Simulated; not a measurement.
**SnH2+ (doublet): one geometry, many settings at angle H2–Sn1–H3 = 160.7°**

What do other methods and options give for SnH2+ (doublet) at this geometry, and how long do they take?

Program: an electronic-structure code, Gaussian basis. Level of theory: the settings change from run to run. These are calculated values, not measurements.

15 further runs of the same task are left out: 9 that didn't finish, 6 set aside as unsound or not needed.

## 1. The system

The geometry derives from a PBE0/def2-TZVP stationary point (not a proven minimum). One angle is set to the value named; bond lengths are kept. No spin-orbit coupling is included. Elements past krypton take def2 core potentials.

3 atoms, charge 1, spin multiplicity 2.

Atoms are counted from 1 here; the program's logs count them from 0.

Bond lengths: Sn1–H2 1.655 Å, Sn1–H3 1.655 Å. Angles: H2–Sn1–H3 160.7°.

## 2. CASSCF(1,8)/def2-SVP

in.yaml

```yaml
crystal:
  periodic: [false, false, false]
  atoms:
    - {symbol: Sn, position_ang: [-0.004634, 0.000000, 0.000000]}
    - {symbol: H, position_ang: [0.272860, 0.000000, -1.631976]}
    - {symbol: H, position_ang: [0.272860, 0.000000, 1.631976]}
basis:
  gaussian: {orbitals: def2-SVP, fitting: {mean_field: def2-universal-jkfit}, point_charges: [{charge: 1.00, position_ang: [3.191, 0.726, -0.234]}]}
total_charge: 1
magnetization: {spin_polarized: false, initial_magnetization: 1}
correlation: {active_space: {window: {electrons: 1, orbitals: 8}, states: [{multiplicity: 2, weights: [1, 1, 1, 0.5]}]}}
```

Command:

```sh
dft run in.yaml --threads 1 --pin off --events-out ev --progress --plain --max-ram 2393MiB
```

The program printed:

```text
Functional definition: HF
  name "HF"
  cite "Fock, Z. Phys. 61, 126 (1930) doi:10.1007/BF01340294"
  parent pbe
  exchange = exact_x
  correlation = 0
254 factors; integrals over basis functions are off by at most 3.5e-1 eV
mean field evaluation 1: about -5823.2456 eV, gradient 6.5e0 eV
mean field evaluation 2: about -5823.5049 eV, gradient 1.7e0 eV
mean field evaluation 4: about -5823.5294 eV, gradient 1.6e-1 eV
mean field evaluation 8: about -5823.4605 eV, gradient 1.4e0 eV
mean field evaluation 16: about -5822.7114 eV, gradient 2.1e-1 eV
mean field -5823.53073341 eV, -214.0108071219 hartree, gradient 2.4e-6 eV, S^2 0.750000; 4 other end points of the search recorded, 0 dependent functions left out
reference -5823.53073341 eV, -214.0108071219 hartree; 12, 11 occupied and 24, 25 virtual orbitals, 254 factors
state -5823.47895406 eV, -214.0089042660 hartree
state -5822.68177032 eV, -213.9796083038 hartree
state -5820.92963287 eV, -213.9152184403 hartree
state -5815.39651350 eV, -213.7118800537 hartree
Total energy: -5821.36817543 eV, -213.9313345820 hartree
```

Run time: 0.95 s. Hardware: 1 thread of AMD EPYC, shared host.

From the report: 8 determinants; active occupations (of the averaged states) 0.29, 0.29, 0.29, 0.14, 0.00, 0.00, 0.00, 0.00.

## 3. MP2 on ROHF/def2-SVP

in.yaml

```yaml
crystal:
  periodic: [false, false, false]
  atoms:
    - {symbol: Sn, position_ang: [-0.004634, 0.000000, 0.000000]}
    - {symbol: H, position_ang: [0.272860, 0.000000, -1.631976]}
    - {symbol: H, position_ang: [0.272860, 0.000000, 1.631976]}
basis:
  gaussian: {orbitals: def2-SVP}
total_charge: 1
magnetization: {spin_polarized: false, initial_magnetization: 1}
correlation: {method: mp2, electrons: outside_noble_gas}
scf: {lower_state_search: off}
output: {forces: true}
```

Same command.

The program printed:

```text
Functional definition: HF
  name "HF"
  cite "Fock, Z. Phys. 61, 126 (1930) doi:10.1007/BF01340294"
  parent pbe
  exchange = exact_x
  correlation = 0
these checks for a lower state are left out or cut short: starts, cluster_reference, orbital_swaps, neighbouring_geometries, increment
444 factors; integrals over basis functions are off by at most 4.8e-4 eV
mean field evaluation 1: about -5827.2767 eV, gradient 6.5e0 eV
mean field evaluation 2: about -5827.2808 eV, gradient 6.5e0 eV
mean field evaluation 4: about -5827.6473 eV, gradient 3.1e-1 eV
mean field evaluation 8: about -5827.6485 eV, gradient 7.0e-4 eV
mean field -5827.64848446 eV, -214.1621316818 hartree, gradient 4.8e-6 eV, S^2 0.750000; 0 other end points of the search recorded, 0 dependent functions left out
9 core orbitals not correlated: weight in the atoms' cores, before any rotation towards them, 0.998 or more for the frozen orbitals, at most 0.002 for the correlated occupied ones
reference -5827.64848446 eV, -214.1621316818 hartree; 3, 2 occupied and 24, 25 virtual orbitals, 444 factors
second order -1.52134239 eV of doubles, -0.02191661 eV of singles
the calculation of the forces begins
Total energy: -5829.19174346 eV, -214.2188454041 hartree
Atom 0 at    -0.004634     0.000000     0.000000 Å, force    -1.981930    -0.000000    -0.000000 eV/Å
Atom 1 at     0.272860     0.000000    -1.631976 Å, force     0.990965     0.000000    -0.413102 eV/Å
Atom 2 at     0.272860     0.000000     1.631976 Å, force     0.990965     0.000000     0.413102 eV/Å
Dipole moment:     0.186376     0.000000    -0.000000 e Å
Checks for a lower state left out: starts, cluster_reference, orbital_swaps, neighbouring_geometries, increment
```

Wall time 0.73 s (1 thread of AMD EPYC, shared host).

## 4. CCSD on UHF/def2-SVP

in.yaml, as its differences from that of step 3:

```diff
@@ -9,5 +9,3 @@
 total_charge: 1
-magnetization: {spin_polarized: false, initial_magnetization: 1}
-correlation: {method: mp2, electrons: outside_noble_gas}
-scf: {lower_state_search: off}
-output: {forces: true}
+magnetization: {spin_polarized: true, initial_magnetization: 1}
+correlation: {method: ccsd, electrons: valence}
```

The command is unchanged.

The program printed:

```text
Functional definition: HF
  name "HF"
  cite "Fock, Z. Phys. 61, 126 (1930) doi:10.1007/BF01340294"
  parent pbe
  exchange = exact_x
  correlation = 0
444 factors; integrals over basis functions are off by at most 4.8e-4 eV
mean field evaluation 1: about -5827.2622 eV, gradient 5.6e0 eV
mean field evaluation 2: about -5827.2666 eV, gradient 5.6e0 eV
mean field evaluation 4: about -5827.6719 eV, gradient 5.3e-1 eV
mean field evaluation 8: about -5827.6892 eV, gradient 1.4e-2 eV
mean field evaluation 16: about -5827.6667 eV, gradient 5.3e-1 eV
mean field evaluation 32: about -5827.6860 eV, gradient 2.1e-1 eV
mean field evaluation 64: about -5824.9311 eV, gradient 2.7e0 eV
mean field evaluation 96: about -5825.1181 eV, gradient 2.9e-1 eV
mean field evaluation 128: about -5825.1154 eV, gradient 1.4e-2 eV
mean field -5827.68921325 eV, -214.1636284372 hartree, gradient 2.1e-6 eV, S^2 0.753733; 7 other end points of the search recorded, 0 dependent functions left out
determinant -5827.68921325 eV, -214.1636284372 hartree, with singles and doubles -5830.40649410 eV, -214.2634866668 hartree
determinant -5827.18705347 eV, -214.1451744059 hartree, with singles and doubles -5829.96192701 eV, -214.2471491274 hartree
determinant -5825.11534716 eV, -214.0690406033 hartree, with singles and doubles -5827.94278597 eV, -214.1729470629 hartree
determinant -5827.68921325 eV, -214.1636284372 hartree, with singles and doubles -5830.40647929 eV, -214.2634861225 hartree
determinant -5827.18705347 eV, -214.1451744059 hartree, with singles and doubles -5829.96188542 eV, -214.2471475989 hartree
4 core orbitals not correlated: weight in the atoms' cores, before any rotation towards them, 1.000 or more for the frozen orbitals, at most 0.000 for the correlated occupied ones
reference -5827.68921325 eV, -214.1636284372 hartree; 8, 7 occupied and 24, 25 virtual orbitals, 444 factors
second order -2.16860266 eV of doubles, -0.00000000 eV of singles
cycle   1  -2.71726426 eV  change    1.8e-6 eV  update   1.2e-6
Total energy: -5830.40647750 eV, -214.2634860567 hartree
```

Run time: 3.3 s. Hardware: 1 thread of AMD EPYC, shared host.

From the report: ⟨S²⟩ of the determinant 0.754 (pure doublet: 0.75); correlation -2.7173 eV; T1 0.009; largest double amplitude 0.09.

## 5. CASSCF(3,6)/def2-SVP

in.yaml, as its differences from that of step 4:

```diff
@@ -9,3 +9,6 @@
 total_charge: 1
-magnetization: {spin_polarized: true, initial_magnetization: 1}
-correlation: {method: ccsd, electrons: valence}
+magnetization: {spin_polarized: false, initial_magnetization: 1}
+hamiltonian: {pseudopotentials: {relativity: none}}
+correlation: {active_space: {window: {electrons: 3, orbitals: 6}}}
+scf: {lower_state_search: full}
+output: {forces: true}
```

Same command.

The program printed:

```text
Functional definition: HF
  name "HF"
  cite "Fock, Z. Phys. 61, 126 (1930) doi:10.1007/BF01340294"
  parent pbe
  exchange = exact_x
  correlation = 0
444 factors; integrals over basis functions are off by at most 4.8e-4 eV
mean field evaluation 1: about -5827.2767 eV, gradient 6.5e0 eV
mean field evaluation 2: about -5827.2808 eV, gradient 6.5e0 eV
mean field evaluation 4: about -5827.6473 eV, gradient 3.1e-1 eV
mean field evaluation 8: about -5827.6485 eV, gradient 7.0e-4 eV
mean field evaluation 16: about -5827.0634 eV, gradient 2.0e-6 eV
mean field evaluation 32: about -5827.0667 eV, gradient 2.9e-1 eV
mean field evaluation 64: about -5827.6172 eV, gradient 9.1e-1 eV
mean field -5827.64848446 eV, -214.1621316818 hartree, gradient 4.8e-6 eV, S^2 0.750000; 9 other end points of the search recorded, 0 dependent functions left out
reference -5827.64848446 eV, -214.1621316818 hartree; 12, 11 occupied and 24, 25 virtual orbitals, 444 factors
state -5828.43978991 eV, -214.1912116206 hartree
the calculation of the forces begins
WARN: the results are in doubt because the forces break the atoms' symmetry
Total energy: -5828.43978991 eV, -214.1912116206 hartree
Atom 0 at    -0.004634     0.000000     0.000000 Å, force    -2.021031     0.000000    -0.200095 eV/Å
Atom 1 at     0.272860     0.000000    -1.631976 Å, force     0.993504    -0.000000    -0.260200 eV/Å
Atom 2 at     0.272860     0.000000     1.631976 Å, force     1.027527    -0.000000     0.460296 eV/Å
Dipole moment:     0.188112    -0.000000     0.010234 e Å
In doubt: the forces break the atoms' symmetry
```

Run time: 6.5 s. Hardware: 1 thread of AMD EPYC, shared host.

From the report: 90 determinants; active occupations 1.96, 1.00, 0.03, 0.01, 0.00, 0.00. The program marks this result as in doubt; its last lines say why.

## 6. NEVPT4(SD)(5,3)/def2-SVP

in.yaml

```yaml
crystal:
  periodic: [false, false, false]
  atoms:
    - {symbol: Sn, position_ang: [-0.004634, 0.000000, 0.000000]}
    - {symbol: H, position_ang: [0.272860, 0.000000, -1.631976]}
    - {symbol: H, position_ang: [0.272860, 0.000000, 1.631976]}
basis:
  gaussian: {orbitals: def2-SVP}
total_charge: 1
magnetization: {spin_polarized: false, initial_magnetization: 1}
hamiltonian: {pseudopotentials: {relativity: scalar}}
correlation: {method: fic_nevpt4_sd, electrons: outside_noble_gas, active_space: {window: {electrons: 5, orbitals: 3}}}
```

Launched as before.

The program printed:

```text
Functional definition: HF
  name "HF"
  cite "Fock, Z. Phys. 61, 126 (1930) doi:10.1007/BF01340294"
  parent pbe
  exchange = exact_x
  correlation = 0
444 factors; integrals over basis functions are off by at most 4.8e-4 eV
mean field evaluation 1: about -5827.2770 eV, gradient 6.5e0 eV
mean field evaluation 2: about -5827.2811 eV, gradient 6.5e0 eV
mean field evaluation 4: about -5827.6479 eV, gradient 3.1e-1 eV
mean field evaluation 8: about -5827.6488 eV, gradient 7.0e-4 eV
mean field evaluation 16: about -5827.0637 eV, gradient 2.0e-6 eV
mean field evaluation 32: about -5827.0670 eV, gradient 2.9e-1 eV
mean field -5827.64879918 eV, -214.1621432478 hartree, gradient 4.8e-6 eV, S^2 0.750000; 6 other end points of the search recorded, 0 dependent functions left out
reference -5827.64879918 eV, -214.1621432478 hartree; 12, 11 occupied and 24, 25 virtual orbitals, 444 factors
state -5827.64879918 eV, -214.1621432478 hartree
state -5827.64879918 eV, -214.1621432478 hartree; corrected -5829.60171440 eV, -214.2339115582 hartree
Total energy: -5829.60171440 eV, -214.2339115582 hartree
Relativity: scalar
```

It took 1.7 s on 1 thread of AMD EPYC, shared host.

From the report: 2 determinants; active occupations 2.00, 2.00, 1.00.

(Continued in part 2 of 2.)
